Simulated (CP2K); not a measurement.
# C2H5Br (bromoethane): r2SCAN/TZV2P-MOLOPT-SCAN-GTH (core potential)

Aim: the energy of C2H5Br (bromoethane). 

Program for the calculation: CP2K 2026.2.

1 further run of the same task is left out (set aside as unsound or not needed).

**Measured values to compare with.**

From NIST CCCBDB, for the gas: dipole moment 2.03 D.

How close the calculation comes is told below.

**1. The system as given**

The species is C2H5Br (8 atoms), meant as a singlet with charge 0. As SMILES, `CCBr`. Geometry: relaxed at PBE0-D4/def2-TZVP.

Bond lengths: C1–C2 1.506 Å, C2–Br3 1.950 Å, C1–H4 1.095 Å, C1–H5 1.091 Å, C1–H6 1.091 Å, C2–H7 1.088 Å, C2–H8 1.088 Å. Some angles: C1–C2–Br3 111.6°, C1–C2–H7 112.5°, C1–C2–H8 112.5°, Br3–C2–H7 105.3°, Br3–C2–H8 105.3°, C2–C1–H4 109.4°, C2–C1–H5 111.3°, C2–C1–H6 111.3°, H7–C2–H8 109.2°, H4–C1–H5 108.3°.

**2. The energy at r2SCAN/TZV2P-MOLOPT-SCAN-GTH (core potential)**

File gas.inp:

```
&GLOBAL
 PROJECT gas
 RUN_TYPE ENERGY
 PRINT_LEVEL MEDIUM
&END GLOBAL
&FORCE_EVAL
 METHOD Quickstep
 &DFT
  BASIS_SET_FILE_NAME BASIS_MOLOPT_UZH
  POTENTIAL_FILE_NAME POTENTIAL_UZH
  &QS
   METHOD GPW
   EPS_DEFAULT 1.0E-10
  &END QS
  &MGRID
   CUTOFF 550
   REL_CUTOFF 50
   NGRIDS 4
  &END MGRID
  &POISSON
   PERIODIC NONE
   POISSON_SOLVER MULTIPOLE
  &END POISSON
  &SCF
   SCF_GUESS ATOMIC
   EPS_SCF 1.0E-06
   MAX_SCF 150
   ADDED_MOS 5
   &DIAGONALIZATION
    ALGORITHM STANDARD
   &END DIAGONALIZATION
   &MIXING
    METHOD BROYDEN_MIXING
    ALPHA 0.3
    NBUFFER 8
   &END MIXING
  &END SCF
  &XC
   &XC_FUNCTIONAL
    &MGGA_X_R2SCAN
    &END MGGA_X_R2SCAN
    &MGGA_C_R2SCAN
    &END MGGA_C_R2SCAN
   &END XC_FUNCTIONAL
  &END XC
  &PRINT
   &MOMENTS
    PERIODIC F
    REFERENCE COM
    MAX_MOMENT 1
   &END MOMENTS
   &MO ON
    ENERGIES T
    OCCUPATION_NUMBERS T
    NDIGITS 6
    &EACH
     QS_SCF 0
    &END EACH
    ADD_LAST NUMERIC
   &END MO
   &HIRSHFELD OFF
   &END HIRSHFELD
  &END PRINT
 &END DFT
 &SUBSYS
  &CELL
   ABC 10.4 9.7 9.2
   PERIODIC NONE
  &END CELL
  &COORD
   C     -0.429100     0.590100    -0.328800
   C      0.243000    -0.639200     0.222500
   Br     1.994500    -0.223400     0.972400
   H     -1.406200     0.316400    -0.739300
   H      0.162900     1.040400    -1.126700
   H     -0.582800     1.339300     0.449000
   H      0.428800    -1.390300    -0.542500
   H     -0.318900    -1.090600     1.037600
  &END COORD
  &TOPOLOGY
   &CENTER_COORDINATES
   &END CENTER_COORDINATES
  &END TOPOLOGY
  &KIND C
   BASIS_SET TZV2P-MOLOPT-SCAN-GTH-q4
   POTENTIAL GTH-SCAN-q4
  &END KIND
  &KIND Br
   BASIS_SET TZV2P-MOLOPT-SCAN-GTH-q7
   POTENTIAL GTH-SCAN-q7
  &END KIND
  &KIND H
   BASIS_SET TZV2P-MOLOPT-SCAN-GTH-q1
   POTENTIAL GTH-SCAN-q1
  &END KIND
 &END SUBSYS
&END FORCE_EVAL
```

On the command line:

```sh
$ OMP_NUM_THREADS=1 cp2k.psmp gas.inp > gas.out
```

The log of the run:

```text
CP2K| version string:                                       CP2K version 2026.2
[...]
 GLOBAL| Method name                                                        CP2K
[...]
 GLOBAL| Run type                                                         ENERGY
[...]
 DFT| Spin restricted Kohn-Sham (RKS) calculation                            RKS
 DFT| Multiplicity                                                             1
[...]
 DFT| Charge                                                                   0
[...]
 FUNCTIONAL| MGGA_X_R2SCAN:
[...]
 FUNCTIONAL| MGGA_C_R2SCAN:
[...]
 QS| Method:                                                                 GPW
[...]
 QS| Density cutoff [a.u.]:                                                275.0
[...]
 QS| Relative density cutoff [a.u.]:                                        25.0
[...]
                             - Atoms:                                          8
[...]
                             - Spherical basis functions:                    157
[...]
 Number of electrons:                                                         20
[...]
     1 NoMix/Diag. 0.30E+00    2.8     0.91396023       -27.4613326608 -2.75E+01
[...]
    27 Broy./Diag. 0.30E+00    3.9     0.00000084       -27.8145536595 -6.10E-08
  *** SCF run converged in    27 steps ***
[...]
  Overlap energy of the core charge distribution:               0.00000128996666
  Self energy of the core charge distribution:                -61.98090630077211
  Core Hamiltonian energy:                                     17.10141386035737
  Hartree energy:                                              24.97369906435311
  Exchange-correlation energy:                                 -7.90876157343808
  Total energy:                                               -27.81455365953305
[...]
                     Mulliken Population Analysis
 #  Atom  Element  Kind  Atomic population                           Net charge
       1     C        1          3.979449                              0.020551
       2     C        1          3.900832                              0.099168
       3     Br       2          7.224525                             -0.224525
       4     H        3          0.980189                              0.019811
       5     H        3          0.974503                              0.025497
       6     H        3          0.974827                              0.025173
       7     H        3          0.982640                              0.017360
       8     H        3          0.983035                              0.016965
 # Total charge                             20.000000                 -0.000000
[...]
  Dipole moment [Debye]
    X= -0.1981427E+01 Y= -0.2326266E+00 Z= -0.9046494E+00  Total=      2.1905616
 ENERGY| Total FORCE_EVAL ( QS ) energy [hartree]            -27.814553659533054
[...]
```

Run time: 100 s. Hardware: 1 thread of Arm Neoverse V1, shared host; peak memory 2.1 GiB.

**3. What came out**

Level: r2SCAN/TZV2P-MOLOPT-SCAN-GTH (core potential).

| quantity | value |
| --- | --- |
| total energy | -27.81455 Eh |
| dipole moment | 2.19 D |
| HOMO energy | -6.76 eV |
| LUMO energy | -0.59 eV |
| HOMO–LUMO gap | 6.17 eV |

What this shows: Experiment gives 2.03 D for the dipole moment (NIST CCCBDB), so the computed value is 0.16 D (8 %) too high.
